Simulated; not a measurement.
**The iron atom (quintet): density functionals in def2-SVPD**

Aim: run the iron atom (quintet) with a set of functionals in one basis and compare levels, spin and time.

Method: def2-SVPD, all electrons in the functionals, frozen cores in the correlation of double hybrids and RPA; program: unnamed code, Gaussian basis.

The runs, in order: SPW92, PBE, BLYP, revPBE, r2SCAN, B97M-V, PBE0, B3LYP, r2SCANh, r2SCAN0, BHLYP, CAM-B3LYP, wB97X-V, wB97M-V, HSE06, B2PLYP, PBE-QIDH, RPA-PBE.

### 1 The atom

A free atom, in its lowest state of this spin that the program finds.

1 atom, charge 0, spin multiplicity 5.

No dispersion term is added; B97M-V, wB97X-V, wB97M-V hold VV10 nonlocal correlation. B3LYP takes the VWN-RPA correlation. HSE06 is the plane-wave form.

### 2 SPW92 (unrestricted)

File in.yaml:

```yaml
crystal:
  periodic: [false, false, false]
  atoms:
    - {symbol: Fe, position_ang: [0.000000, 0.000000, 0.000000]}
basis:
  gaussian: {orbitals: def2-SVPD}
magnetization: {spin_polarized: true, initial_magnetization: 4}
hamiltonian: {xc: {name: SPW92}}
```

The run is started by

```console
dft run in.yaml --threads 1 --pin off --events-out ev --progress --plain --max-ram 2393MiB
```

The log of the run:

```text
Functional definition: SPW92
  name "SPW92"
  cite "Dirac, Proc. Camb. Phil. Soc. 26, 376 (1930) doi:10.1017/S0305004100016108"
  cite "Slater, Phys. Rev. 81, 385 (1951) doi:10.1103/PhysRev.81.385"
  cite "Perdew & Wang, Phys. Rev. B 45, 13244 (1992) doi:10.1103/PhysRevB.45.13244"
  exchange = slater_x
  correlation = pw_c
356 factors; their error is unknown
mean field evaluation 1: about -34306.3123 eV, gradient 3.8e1 eV
mean field evaluation 2: about -34067.1523 eV, gradient 1.3e2 eV
mean field evaluation 4: about -34310.2471 eV, gradient 1.8e1 eV
mean field evaluation 8: about -34312.7102 eV, gradient 1.0e1 eV
mean field evaluation 16: about -34313.1458 eV, gradient 4.1e-1 eV
mean field evaluation 32: about -34313.1513 eV, gradient 8.6e-6 eV
mean field evaluation 64: about -34313.0448 eV, gradient 1.0e-3 eV
mean field evaluation 96: about -34313.1506 eV, gradient 2.5e-1 eV
mean field evaluation 128: about -34313.1511 eV, gradient 2.4e-2 eV
mean field evaluation 160: about -34313.1510 eV, gradient 7.5e-2 eV
mean field evaluation 192: about -34313.1467 eV, gradient 1.2e-1 eV
mean field -34313.15133855 eV, -1260.9850534025 hartree, gradient 6.6e-6 eV, S^2 6.005212; 7 other end points of the search recorded, 0 dependent functions left out
reference -34313.15136611 eV, -1260.9850544152 hartree; 15, 11 occupied and 19, 23 virtual orbitals, 356 factors
Total energy: -34313.15136611 eV, -1260.9850544152 hartree
```

Wall time 1.1 s (1 thread of AMD EPYC 9R45, shared host).

From the report: ⟨S²⟩ of the determinant 6.005 (pure quintet: 6.00).

### 3 PBE (unrestricted)

Edit in.yaml of step 2 so:

```diff
@@ -7,2 +7,3 @@
 magnetization: {spin_polarized: true, initial_magnetization: 4}
-hamiltonian: {xc: {name: SPW92}}
+hamiltonian: {xc: {name: PBE}}
+output: {orbitals: {seedname: orbitals}}
```

The command is unchanged.

The log of the run (excerpt; [...] marks lines left out):

```text
Functional definition: PBE
  name "PBE"
  cite "Perdew, Burke & Ernzerhof, Phys. Rev. Lett. 77, 3865 (1996) doi:10.1103/PhysRevLett.77.3865"
  parent pbe
[...]
356 factors; their error is unknown
[...]
mean field -34374.12060591 eV, -1263.2256326515 hartree, gradient 6.4e-7 eV, S^2 6.006073; 17 other end points of the search recorded, 0 dependent functions left out
reference -34374.12063439 eV, -1263.2256336980 hartree; 15, 11 occupied and 19, 23 virtual orbitals, 356 factors
Total energy: -34374.12063439 eV, -1263.2256336980 hartree
```

Run time: 3.7 s. Hardware: 1 thread of AMD EPYC 9R45, shared host.

From the report: ⟨S²⟩ of the determinant 6.006 (pure quintet: 6.00).

### 4 BLYP (unrestricted)

Edit in.yaml of step 3 so:

```diff
@@ -7,3 +7,2 @@
 magnetization: {spin_polarized: true, initial_magnetization: 4}
-hamiltonian: {xc: {name: PBE}}
-output: {orbitals: {seedname: orbitals}}
+hamiltonian: {xc: {name: BLYP}}
```

Launched as before.

The log of the run (excerpt; [...] marks lines left out):

```text
Functional definition: BLYP
  name "BLYP"
  cite "Becke, Phys. Rev. A 38, 3098 (1988) doi:10.1103/PhysRevA.38.3098"
  cite "Lee, Yang & Parr, Phys. Rev. B 37, 785 (1988) doi:10.1103/PhysRevB.37.785"
[...]
356 factors; their error is unknown
[...]
mean field -34382.50722236 eV, -1263.5338351215 hartree, gradient 4.4e-6 eV, S^2 6.004161; 63 other end points of the search recorded, 0 dependent functions left out
reference -34382.50741966 eV, -1263.5338423720 hartree; 15, 11 occupied and 19, 23 virtual orbitals, 356 factors
Total energy: -34382.50741966 eV, -1263.5338423720 hartree
```

It took 12 s on 1 thread of AMD EPYC 9R45, shared host.

From the report: ⟨S²⟩ of the determinant 6.004 (pure quintet: 6.00).

### 5 revPBE (unrestricted)

Edit in.yaml of step 4 so:

```diff
@@ -7,2 +7,2 @@
 magnetization: {spin_polarized: true, initial_magnetization: 4}
-hamiltonian: {xc: {name: BLYP}}
+hamiltonian: {xc: {name: revPBE}}
```

The command is unchanged.

The log of the run (excerpt; [...] marks lines left out):

```text
Functional definition: revPBE
  name "revPBE"
  cite "Zhang & Yang, Phys. Rev. Lett. 80, 890 (1998) doi:10.1103/PhysRevLett.80.890"
  cite "Perdew, Burke & Ernzerhof, Phys. Rev. Lett. 77, 3865 (1996) doi:10.1103/PhysRevLett.77.3865"
[...]
356 factors; their error is unknown
[...]
mean field -34378.01906560 eV, -1263.3688984025 hartree, gradient 4.1e-6 eV, S^2 6.006578; 18 other end points of the search recorded, 0 dependent functions left out
reference -34378.01910068 eV, -1263.3688996917 hartree; 15, 11 occupied and 19, 23 virtual orbitals, 356 factors
Total energy: -34378.01910068 eV, -1263.3688996917 hartree
```

Run time: 3.9 s. Hardware: 1 thread of AMD EPYC 9R45, shared host.

From the report: ⟨S²⟩ of the determinant 6.007 (pure quintet: 6.00).

### 6 r2SCAN (unrestricted)

Edit in.yaml of step 5 so:

```diff
@@ -7,2 +7,2 @@
 magnetization: {spin_polarized: true, initial_magnetization: 4}
-hamiltonian: {xc: {name: revPBE}}
+hamiltonian: {xc: {name: r2SCAN}}
```

Same command.

The log of the run (excerpt; [...] marks lines left out):

```text
Functional definition: r2SCAN
  name "r2SCAN"
  cite "Furness, Kaplan, Ning, Perdew & Sun, J. Phys. Chem. Lett. 11, 8208 (2020) doi:10.1021/acs.jpclett.0c02405"
  cite "Furness, Kaplan, Ning, Perdew & Sun, J. Phys. Chem. Lett. 11, 9248 (2020) doi:10.1021/acs.jpclett.0c03077"
  parent r2scan
[...]
356 factors; their error is unknown
[...]
mean field -34380.25587764 eV, -1263.4510997290 hartree, gradient 4.8e-6 eV, S^2 6.012151; 16 other end points of the search recorded, 0 dependent functions left out
reference -34380.25590257 eV, -1263.4511006449 hartree; 15, 11 occupied and 19, 23 virtual orbitals, 356 factors
Total energy: -34380.25590257 eV, -1263.4511006449 hartree
```

Wall time 6 s (1 thread of AMD EPYC 9R45, shared host).

From the report: ⟨S²⟩ of the determinant 6.012 (pure quintet: 6.00).

### 7 B97M-V (unrestricted)

Edit in.yaml of step 6 so:

```diff
@@ -7,2 +7,2 @@
 magnetization: {spin_polarized: true, initial_magnetization: 4}
-hamiltonian: {xc: {name: r2SCAN}}
+hamiltonian: {xc: {name: B97M-V}}
```

Launched as before.

The log of the run (excerpt; [...] marks lines left out):

```text
Functional definition: B97M-V
  name "B97M-V"
  cite "Mardirossian & Head-Gordon, J. Chem. Phys. 142, 074111 (2015) doi:10.1063/1.4907719"
  cite "Becke, J. Chem. Phys. 107, 8554 (1997) doi:10.1063/1.475007"
  cite "Vydrov & Van Voorhis, J. Chem. Phys. 133, 244103 (2010) doi:10.1063/1.3521275"
  # Of w^i u^j: cxij and so on, Table III.
[...]
  gx(w, u) = cx00 + cx01*u + cx02*u^2 + (cx10 + cx11*u)*w
  gss(w, u) = css00 + css02*u^2 + css10*w + (css32*w^3 + css42*w^4)*u^2
  gos(w, u) = cos00 + cos01*u + cos03*u^3 + cos10*w + cos32*w^3*u^2
[...]
      + integral(e_c_pw_mod_opposite_spin*gos(b97_w_opposite, b97_u_opposite)) + vv10(b, c)
356 factors; their error is unknown
[...]
mean field -34373.28485327 eV, -1263.1949193083 hartree, gradient 6.0e-6 eV, S^2 6.009346; 11 other end points of the search recorded, 0 dependent functions left out
reference -34373.28489537 eV, -1263.1949208555 hartree; 15, 11 occupied and 19, 23 virtual orbitals, 356 factors
Total energy: -34373.28489537 eV, -1263.1949208555 hartree
```

Wall time 16 s (1 thread of AMD EPYC 9R45, shared host).

From the report: ⟨S²⟩ of the determinant 6.009 (pure quintet: 6.00).

### 8 PBE0 (unrestricted)

Edit in.yaml of step 7 so:

```diff
@@ -7,2 +7,3 @@
 magnetization: {spin_polarized: true, initial_magnetization: 4}
-hamiltonian: {xc: {name: B97M-V}}
+hamiltonian: {xc: {name: PBE0}}
+output: {orbitals: {seedname: orbitals}}
```

The command is unchanged.

The log of the run (excerpt; [...] marks lines left out):

```text
Functional definition: PBE0
  name "PBE0"
  cite "Adamo & Barone, J. Chem. Phys. 110, 6158 (1999) doi:10.1063/1.478522"
  cite "Perdew, Burke & Ernzerhof, Phys. Rev. Lett. 77, 3865 (1996) doi:10.1103/PhysRevLett.77.3865"
  parent pbe
[...]
245 factors; integrals over basis functions are off by at most 2.6e-4 eV
[...]
mean field -34375.04194662 eV, -1263.2594912978 hartree, gradient 3.9e-6 eV, S^2 6.007490; 4 other end points of the search recorded, 0 dependent functions left out
reference -34375.04196898 eV, -1263.2594921197 hartree; 15, 11 occupied and 19, 23 virtual orbitals, 245 factors
Total energy: -34375.04196898 eV, -1263.2594921197 hartree
```

It took 0.78 s on 1 thread of AMD EPYC 9R45, shared host.

From the report: ⟨S²⟩ of the determinant 6.007 (pure quintet: 6.00).

### 9 B3LYP (unrestricted)

Edit in.yaml of step 8 so:

```diff
@@ -7,3 +7,2 @@
 magnetization: {spin_polarized: true, initial_magnetization: 4}
-hamiltonian: {xc: {name: PBE0}}
-output: {orbitals: {seedname: orbitals}}
+hamiltonian: {xc: {name: B3LYP}}
```

Launched as before.

The log of the run (excerpt; [...] marks lines left out):

```text
Functional definition: B3LYP
  name "B3LYP"
  cite "Stephens, Devlin, Chabalowski & Frisch, J. Phys. Chem. 98, 11623 (1994) doi:10.1021/j100096a001"
  cite "Becke, Phys. Rev. A 38, 3098 (1988) doi:10.1103/PhysRevA.38.3098"
  cite "Lee, Yang & Parr, Phys. Rev. B 37, 785 (1988) doi:10.1103/PhysRevB.37.785"
  cite "Vosko, Wilk & Nusair, Can. J. Phys. 58, 1200 (1980) doi:10.1139/p80-159"
[...]
245 factors; integrals over basis functions are off by at most 2.6e-4 eV
[...]
mean field -34382.07638584 eV, -1263.5180021711 hartree, gradient 8.1e-6 eV, S^2 6.004952; 5 other end points of the search recorded, 0 dependent functions left out
reference -34382.07653712 eV, -1263.5180077307 hartree; 15, 11 occupied and 19, 23 virtual orbitals, 245 factors
Total energy: -34382.07653712 eV, -1263.5180077307 hartree
```

Run time: 1.1 s. Hardware: 1 thread of AMD EPYC 9R45, shared host.

From the report: ⟨S²⟩ of the determinant 6.005 (pure quintet: 6.00).

### 10 r2SCANh (unrestricted)

Edit in.yaml of step 9 so:

```diff
@@ -7,2 +7,2 @@
 magnetization: {spin_polarized: true, initial_magnetization: 4}
-hamiltonian: {xc: {name: B3LYP}}
+hamiltonian: {xc: {name: r2SCANh}}
```

Same command.

The log of the run (excerpt; [...] marks lines left out):

```text
Functional definition: r2SCANh
  name "r2SCANh"
  cite "Bursch, Neugebauer, Ehlert & Grimme, J. Chem. Phys. 156, 134105 (2022) doi:10.1063/5.0086040"
  cite "Furness, Kaplan, Ning, Perdew & Sun, J. Phys. Chem. Lett. 11, 8208 (2020) doi:10.1021/acs.jpclett.0c02405"
  cite "Furness, Kaplan, Ning, Perdew & Sun, J. Phys. Chem. Lett. 11, 9248 (2020) doi:10.1021/acs.jpclett.0c03077"
  parent r2scan
[...]
245 factors; integrals over basis functions are off by at most 2.6e-4 eV
[...]
mean field -34380.06866045 eV, -1263.4442196240 hartree, gradient 6.3e-6 eV, S^2 6.012762; 11 other end points of the search recorded, 0 dependent functions left out
reference -34380.06868280 eV, -1263.4442204453 hartree; 15, 11 occupied and 19, 23 virtual orbitals, 245 factors
Total energy: -34380.06868280 eV, -1263.4442204453 hartree
```

Run time: 2.5 s. Hardware: 1 thread of AMD EPYC 9R45, shared host.

From the report: ⟨S²⟩ of the determinant 6.013 (pure quintet: 6.00).

### 11 r2SCAN0 (unrestricted)

Edit in.yaml of step 10 so:

```diff
@@ -7,2 +7,2 @@
 magnetization: {spin_polarized: true, initial_magnetization: 4}
-hamiltonian: {xc: {name: r2SCANh}}
+hamiltonian: {xc: {name: r2SCAN0}}
```

The command is unchanged.

The log of the run (excerpt; [...] marks lines left out):

```text
Functional definition: r2SCAN0
  name "r2SCAN0"
  cite "Bursch, Neugebauer, Ehlert & Grimme, J. Chem. Phys. 156, 134105 (2022) doi:10.1063/5.0086040"
  cite "Furness, Kaplan, Ning, Perdew & Sun, J. Phys. Chem. Lett. 11, 8208 (2020) doi:10.1021/acs.jpclett.0c02405"
  cite "Furness, Kaplan, Ning, Perdew & Sun, J. Phys. Chem. Lett. 11, 9248 (2020) doi:10.1021/acs.jpclett.0c03077"
  parent r2scan
[...]
245 factors; integrals over basis functions are off by at most 2.6e-4 eV
[...]
mean field -34379.83922821 eV, -1263.4357881446 hartree, gradient 4.7e-6 eV, S^2 6.012306; 11 other end points of the search recorded, 0 dependent functions left out
reference -34379.83924707 eV, -1263.4357888377 hartree; 15, 11 occupied and 19, 23 virtual orbitals, 245 factors
Total energy: -34379.83924707 eV, -1263.4357888377 hartree
```

Run time: 1.8 s. Hardware: 1 thread of AMD EPYC 9R45, shared host.

From the report: ⟨S²⟩ of the determinant 6.012 (pure quintet: 6.00).

[end of part 1 of 2]
